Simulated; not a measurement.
# AlN: a strain scan, part 2 of 2

This session takes AlN and sets out to see how energy and stress answer to the strain pattern (0, 0, 0, 0, 1, 0).

DFT PBE, scalar-relativistic, plane waves, PAW. Earlier steps stand in the parts before.

**7. At ε = -0.0750**

input.yaml

```yaml
crystal:
  lattice:
    - [-0.0818997585, 2.1839935596, 2.1839935596]
    - [2.1020938011, 0.0, 2.1020938011]
    - [2.1839935596, 2.1839935596, -0.0818997585]
  atoms:
    - { symbol: Al, position: [0.0, 0.0, 0.0] }
    - { symbol: "N", position: [0.75, 0.75, 0.75] }
basis:
  ecutwfc: 250.0
kpoints:
  mp_grid: { grid: [10, 10, 10] }
hamiltonian:
  xc: pbe
scf:
  occupations: { method: gaussian, width: 0.05 }
output:
  forces: true
  stress: true
  eigenvalues: true
```

The run is started by

```sh
$ dft run input.yaml --threads 1 --pin off --max-ram 2560MiB --backend cpu --events-out ev --progress --plain --runs-dir out
```

Output, shortened:

```text
[...]
SCF converged after 6 iterations
Free energy (F): -922.998694 eV
[...]
E sigma→0 (E₀):  -922.998694 eV
Fermi energy:    8.765318 eV
[...]
--- Forces (eV/Å), atoms counted from 1 ---
  atom   1  Al     0.00000000     0.90091816    -0.00000000
  atom   2  N     -0.00000000    -0.90078269     0.00000000
[...]
--- Stress (GPa, compression-positive) ---
       10.507617       0.000000      17.473788
        0.000000       9.651832       0.000000
       17.473788       0.000000      10.507617
  P = ⅓ Tr σ = 10.2224 GPa (102.224 kbar)
--- Band table (eV; the first three rows and the last of 171) ---
  k-point 0: bands = ["-8.1123", "6.9503", "7.1056", "7.3065", "10.9498", "18.8057", "19.9174", "20.7855"]
[...]
```

It took 2 s on 1 thread of AMD EPYC 7R43 (Zen 3), shared host; peak memory 0.33 GiB.

**8. Point ε = 0.0375**

input.yaml: that of step 7 with these lines changed.

```diff
@@ -2,5 +2,5 @@
   lattice:
-    - [-0.0818997585, 2.1839935596, 2.1839935596]
-    - [2.1020938011, 0.0, 2.1020938011]
-    - [2.1839935596, 2.1839935596, -0.0818997585]
+    - [0.0409498792, 2.1839935596, 2.1839935596]
+    - [2.2249434388, 0.0, 2.2249434388]
+    - [2.1839935596, 2.1839935596, 0.0409498792]
   atoms:
```

The run is started by

```sh
$ dft run input.yaml --threads 1 --pin off --max-ram 2560MiB --backend cpu --events-out ev --progress --plain --runs-dir out
```

Output, shortened:

```text
Warning: basis.ecutwfc = 250 eV is below the records' recommended 420 eV, and the density's cutoff is lower with it unless basis.ecutrho_ratio is high enough to keep the records' density cutoff: compare with a run at a higher cutoff
Warning: RAYON_NUM_THREADS=1 ignored (pool sized by the plan → 1); use --threads N
[...]
Pseudopotentials: kind: paw
Pseudopotential: Al, paw, valence charge 3, recommended cutoff 420 eV (normal), Al.paw
Pseudopotential: N, paw, valence charge 5, recommended cutoff 420 eV (normal), N.paw
Functional definition: PBE
[...]
Crystal: 2 atoms, lattice volume = 20.827 Å³
Basis set: ecut = 250 eV, 171 PW (Γ), exchange–correlation on 32×36×32 points (8 copies of the dense FFT grid, shifted against one another)
Bands: 8, of which v1, the nominal top of the filled ones, is band 4 counted from 1 (3 counted from 0)
Symmetry: 4 space group operations
Space group: Imm2 (ITA 44), of the structure as read, at distance tolerance 2.8e-5 Å
k-points: 171 of 1000 (time reversal used)
[...]
SCF iter   1: F=—  HF=-923.066536 eV  |F-HF|=—  |Δ(HF+E_count)|=         —  Δρ=2.79e-2  dr2=6.06e-2  ethr=1.77e-3  ⟨swp⟩=4.7  Hψ=9840  notcnv=0
[...]
SCF iter   6: F=-923.062382 eV  HF=-923.062382 eV  |F-HF|=1.35e-11  |Δ(HF+E_count)|=   7.87e-9  Δρ=1.17e-6  dr2=1.72e-10  ethr=1.53e-10  ⟨swp⟩=1.9  Hψ=4174  notcnv=0
[...]
SCF converged after 6 iterations
Free energy (F): -923.062382 eV
[...]
E sigma→0 (E₀):  -923.062382 eV
Fermi energy:    8.749379 eV
[...]
--- Forces (eV/Å), atoms counted from 1 ---
  atom   1  Al     0.00000000    -0.44865013    -0.00000000
  atom   2  N     -0.00000000     0.44861515     0.00000000
[...]
--- Stress (GPa, compression-positive) ---
        9.280088      -0.000000      -8.606563
       -0.000000       8.924058      -0.000000
       -8.606563      -0.000000       9.280088
  P = ⅓ Tr σ = 9.1614 GPa (91.614 kbar)
--- Band table (eV; the first three rows and the last of 171) ---
  k-point 0: bands = ["-8.1125", "7.0061", "7.1167", "7.2036", "11.0114", "19.2497", "19.7811", "20.2424"]
[...]
```

Wall time 2.1 s (1 thread of AMD EPYC 7R43 (Zen 3), shared host); peak memory 0.33 GiB.

**9. ε = 0.1312**

input.yaml: that of step 8 with these lines changed.

```diff
@@ -2,5 +2,5 @@
   lattice:
-    - [0.0409498792, 2.1839935596, 2.1839935596]
-    - [2.2249434388, 0.0, 2.2249434388]
-    - [2.1839935596, 2.1839935596, 0.0409498792]
+    - [0.1432699775, 2.1839935596, 2.1839935596]
+    - [2.3272635371, 0.0, 2.3272635371]
+    - [2.1839935596, 2.1839935596, 0.1432699775]
   atoms:
```

The run is started by

```sh
$ dft run input.yaml --threads 1 --pin off --max-ram 2560MiB --backend cpu --events-out ev --progress --plain --runs-dir out
```

Output, shortened:

```text
[...]
SCF converged after 6 iterations
Free energy (F): -922.815474 eV
[...]
E sigma→0 (E₀):  -922.815474 eV
Fermi energy:    8.772159 eV
[...]
--- Forces (eV/Å), atoms counted from 1 ---
  atom   1  Al    -0.00000000    -1.60264587    -0.00000000
  atom   2  N      0.00000000     1.60252125     0.00000000
[...]
--- Stress (GPa, compression-positive) ---
       13.735889       0.000000     -31.675958
       -0.000000      11.621738       0.000000
      -31.675958       0.000000      13.735889
  P = ⅓ Tr σ = 13.0312 GPa (130.312 kbar)
--- Band table (eV; the first three rows and the last of 171) ---
  k-point 0: bands = ["-8.1115", "6.7767", "7.0737", "7.4924", "10.7880", "18.1330", "20.2758", "21.6712"]
[...]
```

Wall time 2.3 s (1 thread of AMD EPYC 7R43 (Zen 3), shared host); peak memory 0.33 GiB.

**10. ε = 0.0937**

input.yaml: that of step 9 with these lines changed.

```diff
@@ -2,5 +2,5 @@
   lattice:
-    - [0.1432699775, 2.1839935596, 2.1839935596]
-    - [2.3272635371, 0.0, 2.3272635371]
-    - [2.1839935596, 2.1839935596, 0.1432699775]
+    - [0.1023200983, 2.1839935596, 2.1839935596]
+    - [2.2863136579, 0.0, 2.2863136579]
+    - [2.1839935596, 2.1839935596, 0.1023200983]
   atoms:
```

The run is started by

```sh
$ dft run input.yaml --threads 1 --pin off --max-ram 2560MiB --backend cpu --events-out ev --progress --plain --runs-dir out
```

Output, shortened:

```text
[...]
SCF converged after 6 iterations
Free energy (F): -922.947095 eV
[...]
E sigma→0 (E₀):  -922.947095 eV
Fermi energy:    8.770336 eV
[...]
--- Forces (eV/Å), atoms counted from 1 ---
  atom   1  Al     0.00000000    -1.13240843    -0.00000000
  atom   2  N     -0.00000000     1.13231395     0.00000000
[...]
--- Stress (GPa, compression-positive) ---
       11.308218       0.000000     -22.078272
        0.000000      10.238230      -0.000000
      -22.078272      -0.000000      11.308218
  P = ⅓ Tr σ = 10.9516 GPa (109.516 kbar)
--- Band table (eV; the first three rows and the last of 171) ---
  k-point 0: bands = ["-8.1122", "6.9278", "7.0972", "7.3660", "10.9045", "18.5950", "20.0181", "21.0711"]
[...]
```

Wall time 2.7 s (1 thread of AMD EPYC 7R43 (Zen 3), shared host); peak memory 0.33 GiB.

**11. At ε = 0.0562**

input.yaml: that of step 10 with these lines changed.

```diff
@@ -2,5 +2,5 @@
   lattice:
-    - [0.1023200983, 2.1839935596, 2.1839935596]
-    - [2.2863136579, 0.0, 2.2863136579]
-    - [2.1839935596, 2.1839935596, 0.1023200983]
+    - [0.061370219, 2.1839935596, 2.1839935596]
+    - [2.2453637786, 0.0, 2.2453637786]
+    - [2.1839935596, 2.1839935596, 0.061370219]
   atoms:
```

The run is started by

```sh
$ dft run input.yaml --threads 1 --pin off --max-ram 2560MiB --backend cpu --events-out ev --progress --plain --runs-dir out
```

Output, shortened:

```text
[...]
SCF converged after 6 iterations
Free energy (F): -923.036002 eV
[...]
E sigma→0 (E₀):  -923.036002 eV
Fermi energy:    8.758276 eV
[...]
--- Forces (eV/Å), atoms counted from 1 ---
  atom   1  Al    -0.00000000    -0.67287260    -0.00000000
  atom   2  N      0.00000000     0.67281769     0.00000000
[...]
--- Stress (GPa, compression-positive) ---
        9.601180       0.000000     -12.878546
        0.000000       9.230334       0.000000
      -12.878546       0.000000       9.601180
  P = ⅓ Tr σ = 9.4776 GPa (94.776 kbar)
--- Band table (eV; the first three rows and the last of 171) ---
  k-point 0: bands = ["-8.1124", "6.9764", "7.1121", "7.2523", "10.9856", "19.0246", "19.8379", "20.5085"]
[...]
```

Run time: 2.2 s. Hardware: 1 thread of AMD EPYC 7R43 (Zen 3), shared host; peak memory 0.33 GiB.

**12. Point ε = 0.0187**

input.yaml: that of step 11 with these lines changed.

```diff
@@ -2,5 +2,5 @@
   lattice:
-    - [0.061370219, 2.1839935596, 2.1839935596]
-    - [2.2453637786, 0.0, 2.2453637786]
-    - [2.1839935596, 2.1839935596, 0.061370219]
+    - [0.0204203398, 2.1839935596, 2.1839935596]
+    - [2.2044138994, 0.0, 2.2044138994]
+    - [2.1839935596, 2.1839935596, 0.0204203398]
   atoms:
```

The run is started by

```sh
$ dft run input.yaml --threads 1 --pin off --max-ram 2560MiB --backend cpu --events-out ev --progress --plain --runs-dir out
```

Output, shortened:

```text
Warning: basis.ecutwfc = 250 eV is below the records' recommended 420 eV, and the density's cutoff is lower with it unless basis.ecutrho_ratio is high enough to keep the records' density cutoff: compare with a run at a higher cutoff
Warning: RAYON_NUM_THREADS=1 ignored (pool sized by the plan → 1); use --threads N
[...]
Pseudopotentials: kind: paw
Pseudopotential: Al, paw, valence charge 3, recommended cutoff 420 eV (normal), Al.paw
Pseudopotential: N, paw, valence charge 5, recommended cutoff 420 eV (normal), N.paw
Functional definition: PBE
[...]
Crystal: 2 atoms, lattice volume = 20.833 Å³
Basis set: ecut = 250 eV, 171 PW (Γ), exchange–correlation on 32×36×32 points (8 copies of the dense FFT grid, shifted against one another)
Bands: 8, of which v1, the nominal top of the filled ones, is band 4 counted from 1 (3 counted from 0)
Symmetry: 4 space group operations
Space group: Imm2 (ITA 44), of the structure as read, at distance tolerance 2.8e-5 Å
k-points: 171 of 1000 (time reversal used)
[...]
SCF iter   1: F=—  HF=-923.082483 eV  |F-HF|=—  |Δ(HF+E_count)|=         —  Δρ=2.80e-2  dr2=6.07e-2  ethr=1.77e-3  ⟨swp⟩=4.7  Hψ=9822  notcnv=0
[...]
SCF iter   6: F=-923.078266 eV  HF=-923.078266 eV  |F-HF|=2.27e-13  |Δ(HF+E_count)|=   7.99e-9  Δρ=1.15e-6  dr2=1.51e-10  ethr=1.54e-10  ⟨swp⟩=1.9  Hψ=4160  notcnv=0
[...]
SCF converged after 6 iterations
Free energy (F): -923.078266 eV
[...]
E sigma→0 (E₀):  -923.078266 eV
Fermi energy:    8.736326 eV
[...]
--- Forces (eV/Å), atoms counted from 1 ---
  atom   1  Al     0.00000000    -0.22151339     0.00000000
  atom   2  N     -0.00000000     0.22150066    -0.00000000
[...]
--- Stress (GPa, compression-positive) ---
        9.050167      -0.000000      -4.149254
       -0.000000       8.750108      -0.000000
       -4.149254      -0.000000       9.050167
  P = ⅓ Tr σ = 8.9501 GPa (89.501 kbar)
--- Band table (eV; the first three rows and the last of 171) ---
  k-point 0: bands = ["-8.1126", "7.0399", "7.1196", "7.1595", "11.0271", "19.4837", "19.7467", "19.9841"]
[...]
```

Run time: 2.2 s. Hardware: 1 thread of AMD EPYC 7R43 (Zen 3), shared host; peak memory 0.32 GiB.

**13. The scan collected**

Collected from the runs (energy zero: the undisturbed cell):

| ε | ΔE (meV/atom) | stress on the pattern (GPa) | pressure (GPa) | gap on the mesh (eV) |
| --- | --- | --- | --- | --- |
| -0.1500 | 176.9 | -36.67 | 14.3 | 2.41 |
| -0.0750 | 42.5 | -17.47 | 10.2 | 2.92 |
| 0.0000 | 0.0 | 0.00 | 8.7 | 3.20 |
| 0.0187 | 2.8 | 4.15 | 9.0 | 3.15 |
| 0.0375 | 10.7 | 8.61 | 9.2 | 3.09 |
| 0.0562 | 23.9 | 12.88 | 9.5 | 3.01 |
| 0.0937 | 68.3 | 22.08 | 11.0 | 2.81 |
| 0.1125 | 96.7 | 26.85 | 11.9 | 2.68 |
| 0.1312 | 134.2 | 31.68 | 13.0 | 2.56 |

Not run, since symmetry makes them alike: 0.1500 repeats -0.1500, -0.1125 repeats 0.1125, 0.0750 repeats -0.0750, -0.0375 repeats 0.0375. Energy, pressure and gap are the same there.

**14. Results**

This closing draws on all 2 parts.

| quantity | value |
| --- | --- |
| slope of the stress at ε = 0, from the points at -0.0750, 0 and 0.0187 | 224 GPa |

In words: The settings of these runs were drawn from a wide range and may not be converged. From the stress slope, C55 is about 224 GPa with the ions clamped; letting the atoms relax could not make it stiffer. The step is wide, so higher orders mix in. The reference stands under 8.7 GPa, so this is no zero-stress constant. No sampled point lies below the undisturbed cell. The gap on the mesh stays between 2.41 and 3.20 eV. In some runs cutoff or mesh lie under the advised values, so their numbers carry a basis error.
